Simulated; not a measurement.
# Pt: a two-dimensional strain map

The task, for Pt: strain the cell in the xy plane and along z independently.

Method: DFT PBEsol, scalar-relativistic, plane waves, PAW.

### Step 1. The system as given

The structure is cubic, space group Im-3m (No. 229). Conventional cell: a = 3.168 Å, b = 3.168 Å, c = 3.168 Å, α = 90.00°, β = 90.00°, γ = 90.00°. Pt (site symmetry m-3m) is surrounded by 8 Pt at 2.74 Å.

Coordinates:

```cif
data_structure
_symmetry_space_group_name_H-M 'Im-3m'
_symmetry_Int_Tables_number 229
_cell_length_a 3.1684
_cell_length_b 3.1684
_cell_length_c 3.1684
_cell_angle_alpha 90.000
_cell_angle_beta 90.000
_cell_angle_gamma 90.000
_cell_volume 31.81
loop_
_atom_site_label
_atom_site_type_symbol
_atom_site_symmetry_multiplicity
_atom_site_Wyckoff_symbol
_atom_site_fract_x
_atom_site_fract_y
_atom_site_fract_z
_atom_site_occupancy
Pt1 Pt 2 a 0.00000 0.00000 0.00000 1
```

It goes back to an entry of the Materials Project, which need not be the stable form.

No relaxation comes first: the listed cell is the starting point.

### Step 2. Zero of energy

Reference values: F = -12383.6869 eV; pressure -10.93 GPa; largest force 0.000 eV/Å; gap on the mesh none (metal). It was computed beforehand with the settings of the runs below.

### Step 3. The scan: a two-dimensional strain map

The cell is strained by p along both x and y and by q along z, with fractional coordinates fixed.

### Step 4. Point p = -0.080, q = -0.080

Input file input.yaml:

```yaml
crystal:
  lattice:
    - [-1.4574824, 1.4574824, 1.4574824]
    - [1.4574824, -1.4574824, 1.4574824]
    - [1.4574824, 1.4574824, -1.4574824]
  atoms:
    - { symbol: Pt, position: [0.0, 0.0, 0.0] }
basis:
  ecutwfc: 420
kpoints:
  mp_grid: { grid: [22, 22, 22] }
hamiltonian:
  xc: pbesol
scf:
  occupations: { method: gaussian, width: 0.15 }
output:
  forces: true
  stress: true
  eigenvalues: true
```

On the command line:

```
$ dft run input.yaml --threads 1 --pin off --max-ram 2560MiB --backend cpu --events-out ev --progress --plain --runs-dir out
```

The program printed, cut to the lines that bear on the results:

```text
Warning: RAYON_NUM_THREADS=1 ignored (pool sized by the plan → 1); use --threads N
[...]
Pseudopotentials: kind: paw
Pseudopotential: Pt, paw, valence charge 18, recommended cutoff 420 eV (normal), Pt.paw
Functional definition: PBEsol
[...]
Crystal: 1 atoms, lattice volume = 12.384 Å³
Basis set: ecut = 420 eV, 225 PW (Γ), exchange–correlation on 36×36×36 points (8 copies of the dense FFT grid, shifted against one another)
Bands: 13, of which v1, the nominal top of the filled ones, is band 9 counted from 1 (8 counted from 0)
Symmetry: 48 space group operations
Space group: Im-3m (ITA 229), of the structure as read, at distance tolerance 2.3e-5 Å
k-points: 328 of 10648
[...]
SCF converged after 6 iterations
Free energy (F): -12383.017160 eV
[...]
E sigma→0 (E₀):  -12383.012766 eV
Entropy (-TS):   -0.008788 eV (-8.788 meV/atom)
Fermi energy:    29.608595 eV
[...]
--- Forces (eV/Å), atoms counted from 1 ---
  atom   1  Pt     0.00000000    -0.00000000    -0.00000000
[...]
--- Stress (GPa, compression-positive) ---
       97.208191       0.000000       0.000000
       -0.000000      97.208191       0.000000
        0.000000      -0.000000      97.208191
  P = ⅓ Tr σ = 97.2082 GPa (972.082 kbar)
--- Band table (eV; the first three rows and the last of 328) ---
  k-point 0: bands = ["-69.3051", "-23.0847", "-23.0847", "-23.0847", "17.3334", "24.5793", "24.5793", "24.5793", "28.1373", "28.1373", "46.3284", "46.3284", "46.3284"]
[...]
```

It took 2 s on 1 thread of Intel Xeon Platinum 8488C (Sapphire Rapids), shared host; peak memory 0.39 GiB.

### Step 5. p = -0.080, q = 0.000

Changes to input.yaml since step 4:

```diff
@@ -2,5 +2,5 @@
   lattice:
-    - [-1.4574824, 1.4574824, 1.4574824]
-    - [1.4574824, -1.4574824, 1.4574824]
-    - [1.4574824, 1.4574824, -1.4574824]
+    - [-1.4574824, 1.4574824, 1.58422]
+    - [1.4574824, -1.4574824, 1.58422]
+    - [1.4574824, 1.4574824, -1.58422]
   atoms:
```

On the command line:

```
$ dft run input.yaml --threads 1 --pin off --max-ram 2560MiB --backend cpu --events-out ev --progress --plain --runs-dir out
```

The program printed, cut to the lines that bear on the results:

```text
Warning: RAYON_NUM_THREADS=1 ignored (pool sized by the plan → 1); use --threads N
[...]
[... 3 set-up lines as earlier in the session ...]
[...]
Crystal: 1 atoms, lattice volume = 13.461 Å³
Basis set: ecut = 420 eV, 273 PW (Γ), exchange–correlation on 36×36×36 points (8 copies of the dense FFT grid, shifted against one another)
[...]
--- Forces (eV/Å), atoms counted from 1 ---
  atom   1  Pt     0.00000000     0.00000000     0.00000000
[...]
--- Stress (GPa, compression-positive) ---
       43.112731       0.000000       0.000000
        0.000000      43.112731       0.000000
        0.000000      -0.000000      52.147993
  P = ⅓ Tr σ = 46.1245 GPa (461.245 kbar)
--- Band table (eV; the first three rows and the last of 834) ---
  k-point 0: bands = ["-71.9777", "-25.8479", "-25.8479", "-25.8321", "15.3486", "21.9836", "21.9836", "22.8338", "24.7287", "25.8119", "42.5047", "44.1804", "44.1804"]
[...]
```

Wall time 4.7 s (1 thread of Intel Xeon Platinum 8488C (Sapphire Rapids), shared host); peak memory 0.47 GiB.

### Step 6. At p = -0.080, q = 0.080

Changes to input.yaml since step 5:

```diff
@@ -2,5 +2,5 @@
   lattice:
-    - [-1.4574824, 1.4574824, 1.58422]
-    - [1.4574824, -1.4574824, 1.58422]
-    - [1.4574824, 1.4574824, -1.58422]
+    - [-1.4574824, 1.4574824, 1.7109576]
+    - [1.4574824, -1.4574824, 1.7109576]
+    - [1.4574824, 1.4574824, -1.7109576]
   atoms:
```

On the command line:

```
$ dft run input.yaml --threads 1 --pin off --max-ram 2560MiB --backend cpu --events-out ev --progress --plain --runs-dir out
```

The program printed, cut to the lines that bear on the results:

```text
Warning: RAYON_NUM_THREADS=1 ignored (pool sized by the plan → 1); use --threads N
[...]
[... 3 set-up lines as earlier in the session ...]
[...]
Crystal: 1 atoms, lattice volume = 14.538 Å³
Basis set: ecut = 420 eV, 305 PW (Γ), exchange–correlation on 36×36×36 points (8 copies of the dense FFT grid, shifted against one another)
[...]
--- Forces (eV/Å), atoms counted from 1 ---
  atom   1  Pt     0.00000000    -0.00000000    -0.00000000
[...]
--- Stress (GPa, compression-positive) ---
        9.826487       0.000000       0.000000
        0.000000       9.826487       0.000000
        0.000000      -0.000000      18.642771
  P = ⅓ Tr σ = 12.7652 GPa (127.652 kbar)
--- Band table (eV; the first three rows and the last of 834) ---
  k-point 0: bands = ["-74.2753", "-28.2026", "-28.2026", "-28.1932", "13.6762", "19.9173", "19.9173", "21.2739", "21.8587", "23.4618", "39.4769", "42.3163", "42.3163"]
[...]
```

It took 5.1 s on 1 thread of Intel Xeon Platinum 8488C (Sapphire Rapids), shared host; peak memory 0.49 GiB.

### Step 7. p = 0.000, q = -0.080

Changes to input.yaml since step 6:

```diff
@@ -2,5 +2,5 @@
   lattice:
-    - [-1.4574824, 1.4574824, 1.7109576]
-    - [1.4574824, -1.4574824, 1.7109576]
-    - [1.4574824, 1.4574824, -1.7109576]
+    - [-1.58422, 1.58422, 1.4574824]
+    - [1.58422, -1.58422, 1.4574824]
+    - [1.58422, 1.58422, -1.4574824]
   atoms:
```

On the command line:

```
$ dft run input.yaml --threads 1 --pin off --max-ram 2560MiB --backend cpu --events-out ev --progress --plain --runs-dir out
```

The program printed, cut to the lines that bear on the results:

```text
[...]
SCF converged after 6 iterations
Free energy (F): -12383.717585 eV
[...]
E sigma→0 (E₀):  -12383.711389 eV
Entropy (-TS):   -0.012392 eV (-12.392 meV/atom)
Fermi energy:    23.962358 eV
[...]
--- Forces (eV/Å), atoms counted from 1 ---
  atom   1  Pt     0.00000000     0.00000000    -0.00000000
[...]
--- Stress (GPa, compression-positive) ---
       14.940852       0.000000       0.000000
        0.000000      14.940852       0.000000
        0.000000       0.000000       4.506010
  P = ⅓ Tr σ = 11.4626 GPa (114.626 kbar)
--- Band table (eV; the first three rows and the last of 834) ---
  k-point 0: bands = ["-74.4478", "-28.4043", "-28.3606", "-28.3606", "13.5469", "19.4961", "20.3272", "20.3272", "22.1492", "23.2828", "40.3738", "40.3738", "42.1821"]
[...]
```

Run time: 4.9 s. Hardware: 1 thread of Intel Xeon Platinum 8488C (Sapphire Rapids), shared host; peak memory 0.46 GiB.

### Step 8. p = 0.000, q = 0.080

Input file input.yaml:

```yaml
crystal:
  lattice:
    - [-1.58422, 1.58422, 1.7109576]
    - [1.58422, -1.58422, 1.7109576]
    - [1.58422, 1.58422, -1.7109576]
  atoms:
    - { symbol: Pt, position: [0.0, 0.0, 0.0] }
basis:
  ecutwfc: 420
kpoints:
  mp_grid: { grid: [22, 22, 22] }
hamiltonian:
  xc: pbesol
scf:
  occupations: { method: gaussian, width: 0.15 }
output:
  forces: true
  stress: true
  eigenvalues: true
  write_density: true
  write_potential: true
  elf: true
  volumetric_format: npy
```

On the command line:

```
$ dft run input.yaml --threads 1 --pin off --max-ram 2560MiB --backend cpu --events-out ev --progress --plain --runs-dir out
```

The program printed, cut to the lines that bear on the results:

```text
[...]
SCF converged after 6 iterations
Free energy (F): -12383.555925 eV
[...]
E sigma→0 (E₀):  -12383.548657 eV
Entropy (-TS):   -0.014535 eV (-14.535 meV/atom)
Fermi energy:    19.291144 eV
[...]
--- Forces (eV/Å), atoms counted from 1 ---
  atom   1  Pt     0.00000000    -0.00000000     0.00000000
[...]
--- Stress (GPa, compression-positive) ---
      -25.844408       0.000000       0.000000
        0.000000     -25.844408       0.000000
        0.000000       0.000000     -21.724596
  P = ⅓ Tr σ = -24.4711 GPa (-244.711 kbar)
--- Band table (eV; the first three rows and the last of 834) ---
  k-point 0: bands = ["-78.6218", "-32.6386", "-32.6386", "-32.6300", "10.5332", "16.0643", "16.0643", "16.6063", "18.0383", "18.6946", "35.4575", "36.7342", "36.7342"]
[...]
```

Wall time 7.8 s (1 thread of Intel Xeon Platinum 8488C (Sapphire Rapids), shared host); peak memory 0.49 GiB.

The maps below are laid out on this run's own conventional cell (a, b, c = 3.168, 3.168, 3.422 Å).

Density in a lattice plane of the grid's cell (edges 3.17 and 3.42 Å, at 0.000 of the third edge), which holds Pt.

Ten even steps from ' ' (0.15 e/Å³) to '@' (11.95 e/Å³):
```
@@%%##**==::..                  ..::==**##%%
%%##**==--..                      ..--==**##
++++==--::..                      ..::--==++
----::....                          ....::--
......                                  ....
                                            
                                            
                                            
                                            
                                            
                                            
                                            
                                            
                                            
......                                  ....
----::....                          ....::--
++++==--::..                      ..::--==++
%%##**==--..                      ..--==**##
@@%%##**==::..                  ..::==**##%%
@@@@%%**==::..                  ..::==**%%@@
```
Columns run along the first of these edges and rows up along the second, over one cell in 22 and 20 even steps from the bottom left corner. Atoms in the plane (fractional): Pt at (0.00, 0.00).

ELF in the same plane.

Ten even steps from '0' (0.14) to '9' (0.69):
```
9999975321101123579999
9998764321101123467899
9987643211101112346789
8876432111111111234678
6654321111111111123456
4432211111111111112234
2221111111000111111122
1111111100000001111111
0000000000000000000000
0000000000000000000000
0000000000000000000000
1111111100000001111111
2221111111000111111122
4432211111111111112234
6654321111111111123456
8876432111111111234678
9987643211101112346789
9998764321101123467899
9999975321101123579999
9999986421101124689999
```
Columns run along the first of these edges and rows up along the second, over one cell in 22 and 20 even steps from the bottom left corner. Atoms in the plane (fractional): Pt at (0.00, 0.00).

Both are smooth fields of the valence electrons: close to the nuclei they are not physical.

### Step 9. At p = 0.080, q = -0.080

Input file input.yaml:

```yaml
crystal:
  lattice:
    - [-1.7109576, 1.7109576, 1.4574824]
    - [1.7109576, -1.7109576, 1.4574824]
    - [1.7109576, 1.7109576, -1.4574824]
  atoms:
    - { symbol: Pt, position: [0.0, 0.0, 0.0] }
basis:
  ecutwfc: 420
kpoints:
  mp_grid: { grid: [22, 22, 22] }
hamiltonian:
  xc: pbesol
scf:
  occupations: { method: gaussian, width: 0.15 }
output:
  forces: true
  stress: true
  eigenvalues: true
```

On the command line:

```
$ dft run input.yaml --threads 1 --pin off --max-ram 2560MiB --backend cpu --events-out ev --progress --plain --runs-dir out
```

The program printed, cut to the lines that bear on the results:

```text
Warning: RAYON_NUM_THREADS=1 ignored (pool sized by the plan → 1); use --threads N
[...]
[... 3 set-up lines as earlier in the session ...]
[...]
Crystal: 1 atoms, lattice volume = 17.066 Å³
Basis set: ecut = 420 eV, 349 PW (Γ), exchange–correlation on 40×40×40 points (8 copies of the dense FFT grid, shifted against one another)
[...]
--- Forces (eV/Å), atoms counted from 1 ---
  atom   1  Pt     0.00000000     0.00000000     0.00000000
[...]
--- Stress (GPa, compression-positive) ---
      -20.991641      -0.000000      -0.000000
       -0.000000     -20.991641      -0.000000
        0.000000       0.000000     -30.603436
  P = ⅓ Tr σ = -24.1956 GPa (-241.956 kbar)
--- Band table (eV; the first three rows and the last of 834) ---
  k-point 0: bands = ["-78.5321", "-32.5957", "-32.5058", "-32.5058", "10.6326", "15.6189", "16.9234", "16.9234", "17.4186", "19.1747", "35.4394", "35.4394", "38.8722"]
[...]
```

Wall time 6 s (1 thread of Intel Xeon Platinum 8488C (Sapphire Rapids), shared host); peak memory 0.5 GiB.

### Step 10. Point p = 0.080, q = 0.000

Changes to input.yaml since step 9:

```diff
@@ -2,5 +2,5 @@
   lattice:
-    - [-1.7109576, 1.7109576, 1.4574824]
-    - [1.7109576, -1.7109576, 1.4574824]
-    - [1.7109576, 1.7109576, -1.4574824]
+    - [-1.7109576, 1.7109576, 1.58422]
+    - [1.7109576, -1.7109576, 1.58422]
+    - [1.7109576, 1.7109576, -1.58422]
   atoms:
```

On the command line:

```
$ dft run input.yaml --threads 1 --pin off --max-ram 2560MiB --backend cpu --events-out ev --progress --plain --runs-dir out
```

The program printed, cut to the lines that bear on the results:

```text
Warning: RAYON_NUM_THREADS=1 ignored (pool sized by the plan → 1); use --threads N
[...]
[... 3 set-up lines as earlier in the session ...]
[...]
Crystal: 1 atoms, lattice volume = 18.550 Å³
Basis set: ecut = 420 eV, 357 PW (Γ), exchange–correlation on 40×40×40 points (8 copies of the dense FFT grid, shifted against one another)
[...]
--- Forces (eV/Å), atoms counted from 1 ---
  atom   1  Pt    -0.00000000     0.00000000     0.00000000
[...]
--- Stress (GPa, compression-positive) ---
      -30.483977       0.000000       0.000000
        0.000000     -30.483977      -0.000000
        0.000000       0.000000     -35.571301
  P = ⅓ Tr σ = -32.1798 GPa (-321.798 kbar)
--- Band table (eV; the first three rows and the last of 834) ---
  k-point 0: bands = ["-80.4009", "-34.4628", "-34.4335", "-34.4335", "9.2703", "14.2589", "14.7887", "14.7887", "16.1563", "16.8453", "33.7667", "33.7667", "35.2055"]
[...]
```

It took 6.2 s on 1 thread of Intel Xeon Platinum 8488C (Sapphire Rapids), shared host; peak memory 0.51 GiB.

### Step 11. p = 0.080, q = 0.080

Changes to input.yaml since step 10:

```diff
@@ -2,5 +2,5 @@
   lattice:
-    - [-1.7109576, 1.7109576, 1.58422]
-    - [1.7109576, -1.7109576, 1.58422]
-    - [1.7109576, 1.7109576, -1.58422]
+    - [-1.7109576, 1.7109576, 1.7109576]
+    - [1.7109576, -1.7109576, 1.7109576]
+    - [1.7109576, 1.7109576, -1.7109576]
   atoms:
```

On the command line:

```
$ dft run input.yaml --threads 1 --pin off --max-ram 2560MiB --backend cpu --events-out ev --progress --plain --runs-dir out
```

The program printed, cut to the lines that bear on the results:

```text
[...]
SCF converged after 6 iterations
Free energy (F): -12382.982397 eV
[...]
E sigma→0 (E₀):  -12382.973468 eV
Entropy (-TS):   -0.017859 eV (-17.859 meV/atom)
Fermi energy:    15.488325 eV
[...]
--- Forces (eV/Å), atoms counted from 1 ---
  atom   1  Pt     0.00000000     0.00000000    -0.00000000
[...]
--- Stress (GPa, compression-positive) ---
      -35.742198       0.000000       0.000000
        0.000000     -35.742198       0.000000
        0.000000      -0.000000     -35.742198
  P = ⅓ Tr σ = -35.7422 GPa (-357.422 kbar)
--- Band table (eV; the first three rows and the last of 328) ---
  k-point 0: bands = ["-82.0175", "-36.0859", "-36.0859", "-36.0859", "8.1172", "13.0749", "13.0749", "13.0749", "14.8346", "14.8346", "32.2887", "32.2887", "32.2887"]
[...]
```

It took 2.7 s on 1 thread of Intel Xeon Platinum 8488C (Sapphire Rapids), shared host; peak memory 0.41 GiB.

### Step 12. At p = -0.080, q = -0.040

Changes to input.yaml since step 11:

```diff
@@ -2,5 +2,5 @@
   lattice:
-    - [-1.7109576, 1.7109576, 1.7109576]
-    - [1.7109576, -1.7109576, 1.7109576]
-    - [1.7109576, 1.7109576, -1.7109576]
+    - [-1.4574824, 1.4574824, 1.5208512]
+    - [1.4574824, -1.4574824, 1.5208512]
+    - [1.4574824, 1.4574824, -1.5208512]
   atoms:
```

On the command line:

```
$ dft run input.yaml --threads 1 --pin off --max-ram 2560MiB --backend cpu --events-out ev --progress --plain --runs-dir out
```

The program printed, cut to the lines that bear on the results:

```text
[...]
SCF converged after 6 iterations
Free energy (F): -12383.302625 eV
[...]
E sigma→0 (E₀):  -12383.297969 eV
Entropy (-TS):   -0.009311 eV (-9.311 meV/atom)
Fermi energy:    28.080488 eV
[...]
--- Forces (eV/Å), atoms counted from 1 ---
  atom   1  Pt    -0.00000000    -0.00000000    -0.00000000
[...]
--- Stress (GPa, compression-positive) ---
       66.783930       0.000000       0.000000
        0.000000      66.783930      -0.000000
        0.000000      -0.000000      73.296409
  P = ⅓ Tr σ = 68.9548 GPa (689.548 kbar)
--- Band table (eV; the first three rows and the last of 834) ---
  k-point 0: bands = ["-70.6928", "-24.5233", "-24.5233", "-24.5109", "16.2967", "23.2043", "23.2043", "23.6796", "26.3574", "26.9861", "44.3006", "45.2110", "45.2110"]
[...]
```

Wall time 4.5 s (1 thread of Intel Xeon Platinum 8488C (Sapphire Rapids), shared host); peak memory 0.47 GiB.

[end of part 1 of 3]
